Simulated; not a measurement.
**BN: interstitial Cu**

Aim: put interstitial Cu into a supercell of BN (F-43m host), relax it, and see where its spin, its levels and any extra charge sit.

Method: DFT PBE, scalar-relativistic, plane waves, PAW.

## Step 1: The starting structure

Symmetry: F-43m, No. 216, cubic system. Conventional cell: a = 3.626 Å, b = 3.626 Å, c = 3.626 Å, α = 90.00°, β = 90.00°, γ = 90.00°. Around B (site symmetry -43m) lie 4 N at 1.57 Å. Around N (site symmetry -43m) lie 4 B at 1.57 Å.

Coordinates:

```xyz
54
Lattice="0.0000 5.4390 5.4390 5.4390 0.0000 5.4390 5.4390 5.4390 0.0000" Properties=species:S:1:pos:R:3 pbc="T T T"
B     0.0000    0.0000    0.0000
B     1.8130    1.8130    0.0000
B     3.6260    3.6260    0.0000
B     1.8130    0.0000    1.8130
B     3.6260    1.8130    1.8130
B     5.4390    3.6260    1.8130
B     3.6260    0.0000    3.6260
B     5.4390    1.8130    3.6260
B     7.2520    3.6260    3.6260
B     0.0000    1.8130    1.8130
B     1.8130    3.6260    1.8130
B     3.6260    5.4390    1.8130
B     1.8130    1.8130    3.6260
B     3.6260    3.6260    3.6260
B     5.4390    5.4390    3.6260
B     3.6260    1.8130    5.4390
B     5.4390    3.6260    5.4390
B     7.2520    5.4390    5.4390
B     0.0000    3.6260    3.6260
B     1.8130    5.4390    3.6260
B     3.6260    7.2520    3.6260
B     1.8130    3.6260    5.4390
B     3.6260    5.4390    5.4390
B     5.4390    7.2520    5.4390
B     3.6260    3.6260    7.2520
B     5.4390    5.4390    7.2520
B     7.2520    7.2520    7.2520
N     2.7195    2.7195    2.7195
N     4.5325    4.5325    2.7195
N     6.3455    6.3455    2.7195
N     4.5325    2.7195    4.5325
N     6.3455    4.5325    4.5325
N     8.1585    6.3455    4.5325
N     6.3455    2.7195    6.3455
N     8.1585    4.5325    6.3455
N     9.9715    6.3455    6.3455
N     2.7195    4.5325    4.5325
N     4.5325    6.3455    4.5325
N     6.3455    8.1585    4.5325
N     4.5325    4.5325    6.3455
N     6.3455    6.3455    6.3455
N     8.1585    8.1585    6.3455
N     6.3455    4.5325    8.1585
N     8.1585    6.3455    8.1585
N     9.9715    8.1585    8.1585
N     2.7195    6.3455    6.3455
N     4.5325    8.1585    6.3455
N     6.3455    9.9715    6.3455
N     4.5325    6.3455    8.1585
N     6.3455    8.1585    8.1585
N     8.1585    9.9715    8.1585
N     6.3455    6.3455    9.9715
N     8.1585    8.1585    9.9715
N     9.9715    9.9715    9.9715
```

The runs take a perfect supercell of 54 atoms; the defect goes to fractional position (0.750, 0.750, 0.083).

## Step 2: The perfect supercell

Contents of input.yaml:

```yaml
crystal:
  lattice:
    - [0.0, 5.439003, 5.439003]
    - [5.439003, 0.0, 5.439003]
    - [5.439003, 5.439003, 0.0]
  atoms:
    - { symbol: B, position: [0.0, 0.0, 0.0] }
    - { symbol: B, position: [0.0, 0.0, 0.333333] }
    - { symbol: B, position: [0.0, 0.0, 0.666667] }
    - { symbol: B, position: [0.0, 0.333333, 0.0] }
    - { symbol: B, position: [0.0, 0.333333, 0.333333] }
    - { symbol: B, position: [0.0, 0.333333, 0.666667] }
    - { symbol: B, position: [0.0, 0.666667, 0.0] }
    - { symbol: B, position: [0.0, 0.666667, 0.333333] }
    - { symbol: B, position: [0.0, 0.666667, 0.666667] }
    - { symbol: B, position: [0.333333, 0.0, 0.0] }
    - { symbol: B, position: [0.333333, 0.0, 0.333333] }
    - { symbol: B, position: [0.333333, 0.0, 0.666667] }
    - { symbol: B, position: [0.333333, 0.333333, 0.0] }
    - { symbol: B, position: [0.333333, 0.333333, 0.333333] }
    - { symbol: B, position: [0.333333, 0.333333, 0.666667] }
    - { symbol: B, position: [0.333333, 0.666667, 0.0] }
    - { symbol: B, position: [0.333333, 0.666667, 0.333333] }
    - { symbol: B, position: [0.333333, 0.666667, 0.666667] }
    - { symbol: B, position: [0.666667, 0.0, 0.0] }
    - { symbol: B, position: [0.666667, 0.0, 0.333333] }
    - { symbol: B, position: [0.666667, 0.0, 0.666667] }
    - { symbol: B, position: [0.666667, 0.333333, 0.0] }
    - { symbol: B, position: [0.666667, 0.333333, 0.333333] }
    - { symbol: B, position: [0.666667, 0.333333, 0.666667] }
    - { symbol: B, position: [0.666667, 0.666667, 0.0] }
    - { symbol: B, position: [0.666667, 0.666667, 0.333333] }
    - { symbol: B, position: [0.666667, 0.666667, 0.666667] }
    - { symbol: "N", position: [0.25, 0.25, 0.25] }
    - { symbol: "N", position: [0.25, 0.25, 0.583333] }
    - { symbol: "N", position: [0.25, 0.25, 0.916667] }
    - { symbol: "N", position: [0.25, 0.583333, 0.25] }
    - { symbol: "N", position: [0.25, 0.583333, 0.583333] }
    - { symbol: "N", position: [0.25, 0.583333, 0.916667] }
    - { symbol: "N", position: [0.25, 0.916667, 0.25] }
    - { symbol: "N", position: [0.25, 0.916667, 0.583333] }
    - { symbol: "N", position: [0.25, 0.916667, 0.916667] }
    - { symbol: "N", position: [0.583333, 0.25, 0.25] }
    - { symbol: "N", position: [0.583333, 0.25, 0.583333] }
    - { symbol: "N", position: [0.583333, 0.25, 0.916667] }
    - { symbol: "N", position: [0.583333, 0.583333, 0.25] }
    - { symbol: "N", position: [0.583333, 0.583333, 0.583333] }
    - { symbol: "N", position: [0.583333, 0.583333, 0.916667] }
    - { symbol: "N", position: [0.583333, 0.916667, 0.25] }
    - { symbol: "N", position: [0.583333, 0.916667, 0.583333] }
    - { symbol: "N", position: [0.583333, 0.916667, 0.916667] }
    - { symbol: "N", position: [0.916667, 0.25, 0.25] }
    - { symbol: "N", position: [0.916667, 0.25, 0.583333] }
    - { symbol: "N", position: [0.916667, 0.25, 0.916667] }
    - { symbol: "N", position: [0.916667, 0.583333, 0.25] }
    - { symbol: "N", position: [0.916667, 0.583333, 0.583333] }
    - { symbol: "N", position: [0.916667, 0.583333, 0.916667] }
    - { symbol: "N", position: [0.916667, 0.916667, 0.25] }
    - { symbol: "N", position: [0.916667, 0.916667, 0.583333] }
    - { symbol: "N", position: [0.916667, 0.916667, 0.916667] }
basis:
  ecutwfc: 420
  fft_grid_basis: typed
kpoints:
  mp_grid: { grid: [2, 2, 2] }
hamiltonian:
  xc: pbe
  pseudopotentials: { kind: paw }
scf:
  occupations: { method: gaussian, width: 0.05 }
output:
  forces: true
  stress: false
  eigenvalues: true
  bader: false
  write_density: true
  volumetric_format: npy
```

Launch:

```bash
$ dft run input.yaml --threads 4 --pin off --max-ram 10240MiB --backend cpu --events-out ev --progress --plain --runs-dir out
```

The program printed, shortened:

```text
Warning: the atoms were moved onto the symmetric positions of the space group found under crystal.symmetry.tolerance 1.0e-5 (fractional; no operation is sought that the atoms, as they stand in a round, miss by more than twice it, and no atom is moved by as much as it), and the run uses [...]
Warning: RAYON_NUM_THREADS=4 ignored (pool sized by the plan → 4); use --threads N
[...]
Pseudopotentials: kind: paw
Pseudopotential: B, paw, valence charge 3, recommended cutoff 420 eV (normal), B.paw
Pseudopotential: N, paw, valence charge 5, recommended cutoff 420 eV (normal), N.paw
Functional definition: PBE
[...]
Crystal: 54 atoms, lattice volume = 321.801 Å³
Basis set: ecut = 420 eV, 6231 PW (Γ), exchange–correlation on 108×108×108 points (8 copies of the dense FFT grid, shifted against one another)
[...]
k-points: 3 of 8
[...]
SCF iter   1: F=—  HF=-14641.335660 eV  |F-HF|=—  |Δ(HF+E_count)|=         —  Δρ=1.77e-3  dr2=6.35e-3  ethr=1.77e-3  ⟨swp⟩=5.0  Hψ=1925  notcnv=0  defer=96
[...]
SCF iter   6: F=-14641.340486 eV  HF=-14641.340486 eV  |F-HF|=5.71e-10  |Δ(HF+E_count)|=   2.93e-8  Δρ=4.07e-7  dr2=2.21e-10  ethr=1.06e-11  ⟨swp⟩=1.0  Hψ=1054  notcnv=0
[...]
SCF converged after 6 iterations
Free energy (F): -14641.340486 eV
[...]
E sigma→0 (E₀):  -14641.340486 eV
Fermi energy:    13.266241 eV
[...]
--- Forces (eV/Å), atoms counted from 1 ---
  atom   1  B     -0.00000000     0.00000000    -0.00000000
  atom   2  B     -0.00000000     0.00000000    -0.00000000
  atom   3  B     -0.00000000     0.00000000    -0.00000000
  atom   4  B     -0.00000000     0.00000000    -0.00000000
  atom   5  B     -0.00000000     0.00000000    -0.00000000
  atom   6  B     -0.00000000     0.00000000    -0.00000000
  atom   7  B     -0.00000000     0.00000000     0.00000000
  atom   8  B     -0.00000000     0.00000000     0.00000000
[...]
--- Band table (eV) ---
[...]
```

Wall time 6.3 s (4 threads of Intel Xeon Platinum 8259CL at 2.50GHz (Skylake/Cascade Lake), shared host); peak memory 1.1 GiB.

## Step 3: Relaxing the defect cell

Atoms within 3.2 Å of the site are nudged at random by about 0.03 Å, and the nearest get small starting moments, so that symmetry and spin can break.

Contents of input.yaml:

```yaml
crystal:
  lattice:
    - [0.0, 5.439003, 5.439003]
    - [5.439003, 0.0, 5.439003]
    - [5.439003, 5.439003, 0.0]
  atoms:
    - { symbol: B, position: [-0.0121388681, -0.0041973838, 0.0091489923] }
    - { symbol: B, position: [0.0, 0.0, 0.333333] }
    - { symbol: B, position: [1.63355e-05, 0.0084405819, 0.6707965183] }
    - { symbol: B, position: [0.0023253509, 0.3362857924, -0.0082234136] }
    - { symbol: B, position: [0.003330544, 0.3241691001, 0.3419197575] }
    - { symbol: B, position: [0.0, 0.333333, 0.666667] }
    - { symbol: B, position: [-0.0019484516, 0.6608936399, 0.0027841912], spin: 0.5 }
    - { symbol: B, position: [0.0094503974, 0.6644824198, 0.3329430287] }
    - { symbol: B, position: [-0.0002693103, 0.6691496961, 0.6605425001] }
    - { symbol: B, position: [0.3413742504, -0.0016572171, -0.0059482432] }
    - { symbol: B, position: [0.3356111432, 0.0039095502, 0.3264838279] }
    - { symbol: B, position: [0.333333, 0.0, 0.666667] }
    - { symbol: B, position: [0.333333, 0.333333, 0.0] }
    - { symbol: B, position: [0.333333, 0.333333, 0.333333] }
    - { symbol: B, position: [0.333333, 0.333333, 0.666667] }
    - { symbol: B, position: [0.333333, 0.666667, 0.0] }
    - { symbol: B, position: [0.3347046927, 0.6696940779, 0.3285849553] }
    - { symbol: B, position: [0.333333, 0.666667, 0.666667] }
    - { symbol: B, position: [0.6734588235, -0.0026291531, -0.0018515201], spin: 0.5 }
    - { symbol: B, position: [0.6752774051, -0.0092047821, 0.3309521551] }
    - { symbol: B, position: [0.6692916902, -0.003548234, 0.6687174913] }
    - { symbol: B, position: [0.666667, 0.333333, 0.0] }
    - { symbol: B, position: [0.6691722013, 0.3253807159, 0.3320018006] }
    - { symbol: B, position: [0.666667, 0.333333, 0.666667] }
    - { symbol: B, position: [0.6658288754, 0.6667097406, 0.0014997424], spin: 0.5 }
    - { symbol: B, position: [0.6612187551, 0.6676386925, 0.337638184], spin: 0.5 }
    - { symbol: B, position: [0.666667, 0.666667, 0.666667] }
    - { symbol: "N", position: [0.25, 0.25, 0.25] }
    - { symbol: "N", position: [0.25, 0.25, 0.583333] }
    - { symbol: "N", position: [0.25, 0.25, 0.916667] }
    - { symbol: "N", position: [0.25, 0.583333, 0.25] }
    - { symbol: "N", position: [0.25, 0.583333, 0.583333] }
    - { symbol: "N", position: [0.25, 0.583333, 0.916667] }
    - { symbol: "N", position: [0.2530751337, 0.9132675185, 0.2537744816] }
    - { symbol: "N", position: [0.25, 0.916667, 0.583333] }
    - { symbol: "N", position: [0.25, 0.916667, 0.916667] }
    - { symbol: "N", position: [0.583333, 0.25, 0.25] }
    - { symbol: "N", position: [0.583333, 0.25, 0.583333] }
    - { symbol: "N", position: [0.583333, 0.25, 0.916667] }
    - { symbol: "N", position: [0.5817588547, 0.5849067296, 0.2495070123] }
    - { symbol: "N", position: [0.583333, 0.583333, 0.583333] }
    - { symbol: "N", position: [0.5814397355, 0.5857908022, 0.9111662117] }
    - { symbol: "N", position: [0.5873921544, 0.9074567414, 0.2511501814] }
    - { symbol: "N", position: [0.583333, 0.916667, 0.583333] }
    - { symbol: "N", position: [0.581992625, 0.9179325729, 0.9178274081] }
    - { symbol: "N", position: [0.9160552728, 0.2562872154, 0.2475154501] }
    - { symbol: "N", position: [0.916667, 0.25, 0.583333] }
    - { symbol: "N", position: [0.916667, 0.25, 0.916667] }
    - { symbol: "N", position: [0.9162024056, 0.583321711, 0.2542932722] }
    - { symbol: "N", position: [0.916667, 0.583333, 0.583333] }
    - { symbol: "N", position: [0.9124446121, 0.5922164818, 0.9126093525] }
    - { symbol: "N", position: [0.9166068054, 0.9151873044, 0.2513512097] }
    - { symbol: "N", position: [0.9299729937, 0.911459416, 0.5815303146] }
    - { symbol: "N", position: [0.9243561785, 0.915621936, 0.9092785284] }
    - { symbol: Cu, position: [0.7568281955, 0.7447786367, 0.0853531828], spin: 0.5 }
magnetization:
  spin_polarized: true
basis:
  ecutwfc: 420
  fft_grid_basis: typed
kpoints:
  mp_grid: { grid: [2, 2, 2] }
hamiltonian:
  xc: pbe
  pseudopotentials: { kind: paw }
scf:
  occupations: { method: gaussian, width: 0.05 }
output:
  forces: true
  stress: false
  eigenvalues: false
  bader: false
  write_density: false
  volumetric_format: npy
  populations: true
relax:
  adjacent_minimum: "off"
  max_steps: 30
  f_tol: 0.05
```

Launch:

```bash
$ dft run input.yaml --threads 4 --pin off --max-ram 10240MiB --backend cpu --events-out ev --progress --plain --runs-dir out
```

The program printed:

```text
settings of this run that can trade accuracy for cost: output.eigenvalues: false. Do not mix this run's numbers with those of runs without the same settings; the input reference describes each key
Warning: RAYON_NUM_THREADS=4 ignored (pool sized by the plan → 4); use --threads N
Engine: dft, x86_64-unknown-linux-gnu
[... 3 set-up lines as earlier in the session ...]
Pseudopotential: Cu, paw, valence charge 19, recommended cutoff 420 eV (normal), Cu.paw
[... 1 set-up line as earlier in the session ...]
  parameter kappa = 0.804
  parameter beta = 0.06672455060314922
  exchange = pbe_x(kappa = kappa, mu = beta*pi^2/3)
  correlation = pbe_c(beta = beta)
Crystal: 55 atoms, lattice volume = 321.801 Å³
Basis set: ecut = 420 eV, 6231 PW (Γ), exchange–correlation on 108×108×108 points (8 copies of the dense FFT grid, shifted against one another)
Bands: 174, of which v1, the nominal top of the filled ones, is band 118 counted from 1 (117 counted from 0)
Symmetry: 1 space group operations
Space group: P1 (ITA 1), of the structure as read, at distance tolerance 6.9e-5 Å
Magnetic group: BNS 1.1 (UNI 1), of the structure as read, at distance tolerance 6.9e-5 Å
k-points: 8
Non-local potential: B, projectors of the file, l = 0: 2, l = 1: 2, l = 2: 1
Non-local potential: N, projectors of the file, l = 0: 2, l = 1: 2, l = 2: 1
Non-local potential: Cu, projectors of the file, l = 0: 3, l = 1: 2, l = 2: 3, l = 3: 1
PAW form: soft (Blöchl's): semilocal exchange-correlation on the pseudo side does not see the compensation charge
PAW one-centre angular grid: B, 110 points (default); XC on 64 Gauss nodes
PAW one-centre angular grid: N, 110 points (default); XC on 64 Gauss nodes
PAW one-centre angular grid: Cu, 590 points (default); XC on 64 Gauss nodes
Initial density: superposition of atomic densities (chi_scale 0.1, normalization cell, long waves kept (reshape's long-wave potential 0.31 eV rms))
Starting moments: Σ|m| = 2.5 μB on 5 of 55 sites
Initial wavefunctions: pseudopotential atomic-orbital guess
Functional: x = pbe(κ = 0.804, μ = 0.2195149727645171), c = pbe(β = 0.06672455060314922)
SCF iter   1: F=—  HF=-21262.480821 eV  |F-HF|=—  |Δ(HF+E_count)|=         —  Δρ=8.15e-2 (↑7.04e-2 ↓8.15e-2)  dr2=6.42e1  dr2_m=7.52e-1  M=0.032 μB ∫|m|=0.434 μB  β_m=0.30  ethr=3.10e-3  ⟨swp⟩=6.0  Hψ=11257  notcnv=0  defer=508
preconditioner: auto → Resta (q_TF=auto, 2.589 Å⁻¹)  ε∞=3.9  [insulator: Δε(μ)=0.080 eV  Ē_g=18.159 eV  σ=0.050 eV  W_gap=0.74  n_scr=112 (ndim 8)  ℏωp=31.2 eV  f_vac=0.000  D(μ)=1.50/eV (n_scr^D=0)  ε∞_Penn≈3.9]
spin=Collinear: Resta preconditioning applied to the charge; magnetization (m = ρ↑ − ρ↓) channel mixes plain (no charge-response kernel on spin).
SCF iter   2: F=—  HF=-21248.834197 eV  |F-HF|=—  |Δ(HF+E_count)|=    1.36e1  Δρ=4.81e-2 (↑4.45e-2 ↓4.81e-2)  dr2=2.25e1  dr2_m=3.71e-1  M=0.119 μB ∫|m|=0.374 μB  β_m=0.30  ethr=3.10e-3  ⟨swp⟩=2.9  Hψ=5256  notcnv=0  defer=801
preconditioner: auto → Kerker (q_TF=auto, 2.589 Å⁻¹)  [metal: Δε(μ)=0.004 eV  Ē_g=17.859 eV  σ=0.050 eV  W_gap=0.05  n_scr=112 (ndim 8)  ℏωp=31.2 eV  f_vac=0.000  D(μ)=2.85/eV (n_scr^D=14)]
spin=Collinear: Kerker preconditioning applied to the charge; magnetization (m = ρ↑ − ρ↓) channel mixes plain (no charge-response kernel on spin).
SCF iter   3: F=—  HF=-21242.718476 eV  |F-HF|=—  |Δ(HF+E_count)|=    6.12e0  Δρ=2.29e-2 (↑2.29e-2 ↓2.21e-2)  dr2=3.57e0  dr2_m=1.93e-1  M=0.018 μB ∫|m|=0.277 μB  β_m=0.30  ethr=3.10e-3  ⟨swp⟩=2.8  Hψ=4584  notcnv=0  defer=797
SCF iter   4: F=—  HF=-21242.092064 eV  |F-HF|=—  |Δ(HF+E_count)|=   6.26e-1  Δρ=1.08e-2 (↑9.44e-3 ↓1.08e-2)  dr2=5.65e-1  dr2_m=9.90e-2  M=0.010 μB ∫|m|=0.216 μB  β_m=0.30  ethr=1.52e-3  ⟨swp⟩=2.1  Hψ=4341  notcnv=0  defer=800
[... 137 lines left out ...]
    - { symbol: N, position: [0.25649557167653986, 0.24618945139533382, 0.24717838958262467] }
    - { symbol: N, position: [0.25208980133822656, 0.2503921041620779, 0.5810884823442746] }
    - { symbol: N, position: [0.25209975243863, 0.24997588535295862, 0.9149741141594108] }
    - { symbol: N, position: [0.25510114481220464, 0.5839944420913428, 0.24790421287146147] }
    - { symbol: N, position: [0.24537544671749995, 0.5822416808479896, 0.5853178166972138] }
    - { symbol: N, position: [0.26745957877006377, 0.5796953411432251, 0.9067044754343334] }
    - { symbol: N, position: [0.24659517423051924, 0.920064949411348, 0.24757650075728033] }
    - { symbol: N, position: [0.24643687540889342, 0.9213353088852778, 0.5846522322910674] }
    - { symbol: N, position: [0.2525088196724964, 0.916564971089988, 0.9149690524913174] }
    - { symbol: N, position: [0.5862942036169698, 0.24815075804569955, 0.2482356006290138] }
    - { symbol: N, position: [0.5841577372804184, 0.2498949265540339, 0.5824379272927956] }
    - { symbol: N, position: [0.5882535628295271, 0.2487901378207431, 0.9131030124145207] }
    - { symbol: N, position: [0.560170248007744, 0.5720919848188719, 0.2592578858836688] }
    - { symbol: N, position: [0.5836973818964512, 0.5772655512311692, 0.5955766114931024] }
    - { symbol: N, position: [0.5862018720585528, 0.5810724086219196, 0.9113449232505356] }
    - { symbol: N, position: [0.5699634450242317, 0.932830451701651, 0.2546996955982953] }
    - { symbol: N, position: [0.584605666740588, 0.9166474956952223, 0.5816870547441815] }
    - { symbol: N, position: [0.580769361596663, 0.9202235973483864, 0.9106007248342173] }
    - { symbol: N, position: [0.9165882562769435, 0.2543335313876963, 0.24719913016664574] }
    - { symbol: N, position: [0.9194989060716952, 0.2514559596645951, 0.5797791155754941] }
    - { symbol: N, position: [0.9197186331021026, 0.24969150998227807, 0.9142573749186506] }
    - { symbol: N, position: [0.9751398762052159, 0.5632558788392761, 0.23886662039787077] }
    - { symbol: N, position: [0.9190941672168789, 0.5838569632785493, 0.5801840717435529] }
    - { symbol: N, position: [0.9236480135311765, 0.5792221503947147, 0.9065448149483752] }
    - { symbol: N, position: [0.917556148335514, 0.9169489809510222, 0.24784581420313634] }
    - { symbol: N, position: [0.9167067609673054, 0.9186813539973475, 0.5813526087924163] }
    - { symbol: N, position: [0.9253511318519259, 0.919937073887362, 0.9106546511853584] }
    - { symbol: Cu, position: [0.7597866372842275, 0.6892103882451261, 0.14976775874091341] }
--- Löwdin populations: 55 sites ---
  site symbol       q [e]    m [muB]
     0      B      2.6943     0.0030
     1      B      2.6914     0.0076
     2      B      2.6989     0.0108
     3      B      2.7006     0.0032
     4      B      2.7096     0.0027
     5      B      2.6856     0.0030
     6      B      2.7823     0.0028
     7      B      2.7061     0.0023
     8      B      2.7039     0.0098
     9      B      2.6943     0.0059
    10      B      2.6948     0.0145
    11      B      2.6946     0.0077
    12      B      2.6798     0.0041
    13      B      2.6842     0.0034
    14      B      2.6921     0.0071
    15      B      2.6792     0.0041
    16      B      2.7027     0.0123
    17      B      2.6927     0.0339
    18      B      2.7611     0.0110
    19      B      2.6965     0.0114
    20      B      2.6940     0.0036
    21      B      2.6818     0.0041
    22      B      2.7067     0.0105
    23      B      2.6826     0.0120
    24      B      2.7815     0.0116
    25      B      2.9234     0.4438
    26      B      2.6833     0.0129
    27      N      5.2806     0.0127
    28      N      5.2803     0.0017
    29      N      5.2811     0.0009
    30      N      5.2805     0.0094
    31      N      5.2792     0.0272
    32      N      5.2761     0.0308
    33      N      5.2891     0.0201
    34      N      5.2797     0.0333
    35      N      5.2823     0.0012
    36      N      5.2786     0.0010
    37      N      5.2860     0.0066
    38      N      5.2735     0.0007
    39      N      5.3417     0.0153
    40      N      5.2703     0.0431
    41      N      5.2712     0.0009
    42      N      5.3149     0.0154
    43      N      5.2886     0.0068
    44      N      5.2929     0.0062
    45      N      5.2980     0.0010
    46      N      5.2808     0.0036
    47      N      5.2831     0.0021
    48      N      5.4824     0.0244
    49      N      5.2818     0.0032
    50      N      5.3338     0.0036
    51      N      5.2903     0.0014
    52      N      5.2913     0.0056
    53      N      5.3025     0.0022
    54     Cu     17.9096     0.0226
  spilling = 0.003836 (of n_electrons = 235.000000)
settings of this run that can trade accuracy for cost: output.eigenvalues: false. Do not mix this run's numbers with those of runs without the same settings; the input reference describes each key
```

Run time: 5.6 min. Hardware: 4 threads of Intel Xeon Platinum 8259CL at 2.50GHz (Skylake/Cascade Lake), shared host; peak memory 2 GiB.

| step | energy from step 1 (eV) | largest force component (eV/Å) |
| --- | --- | --- |
| 1 | 0.000 | 9.709 |
| 2 | -5.316 | 5.573 |
| 3 | -7.879 | 1.117 |
| 4 | -8.050 | 1.442 |
| 5 | -8.355 | 0.643 |
| 6 | -8.437 | 0.739 |
| 7 | -8.641 | 1.227 |
| 8 | -8.576 | 0.979 |
| 9 | -8.668 | 0.435 |
| 10 | -8.681 | 0.246 |
| 11 | -8.689 | 0.045 |
| 12 | -8.689 | 0.045 |
| 13 | -8.689 | 0.054 |
| 14 | -8.689 | 0.009 |
| 15 | -8.689 | 0.009 |
| 16 | -8.690 | 0.007 |
| 17 | -8.690 | 0.006 |
| 18 | -8.690 | 0.003 |
| 19 | -8.690 | 0.004 |
| 20 | -8.690 | 0.005 |
| 21 | -8.690 | 0.008 |
| 22 | -8.690 | 0.016 |
| 23 | -8.690 | 0.060 |
| 24 | -8.692 | 0.093 |
| 25 | -8.690 | 0.232 |
| 26 | -8.694 | 0.100 |
| 27 | -8.691 | 0.117 |
| 28 | -8.695 | 0.053 |
| 29 | -8.695 | 0.047 |

(Continued in part 2 of 3.)
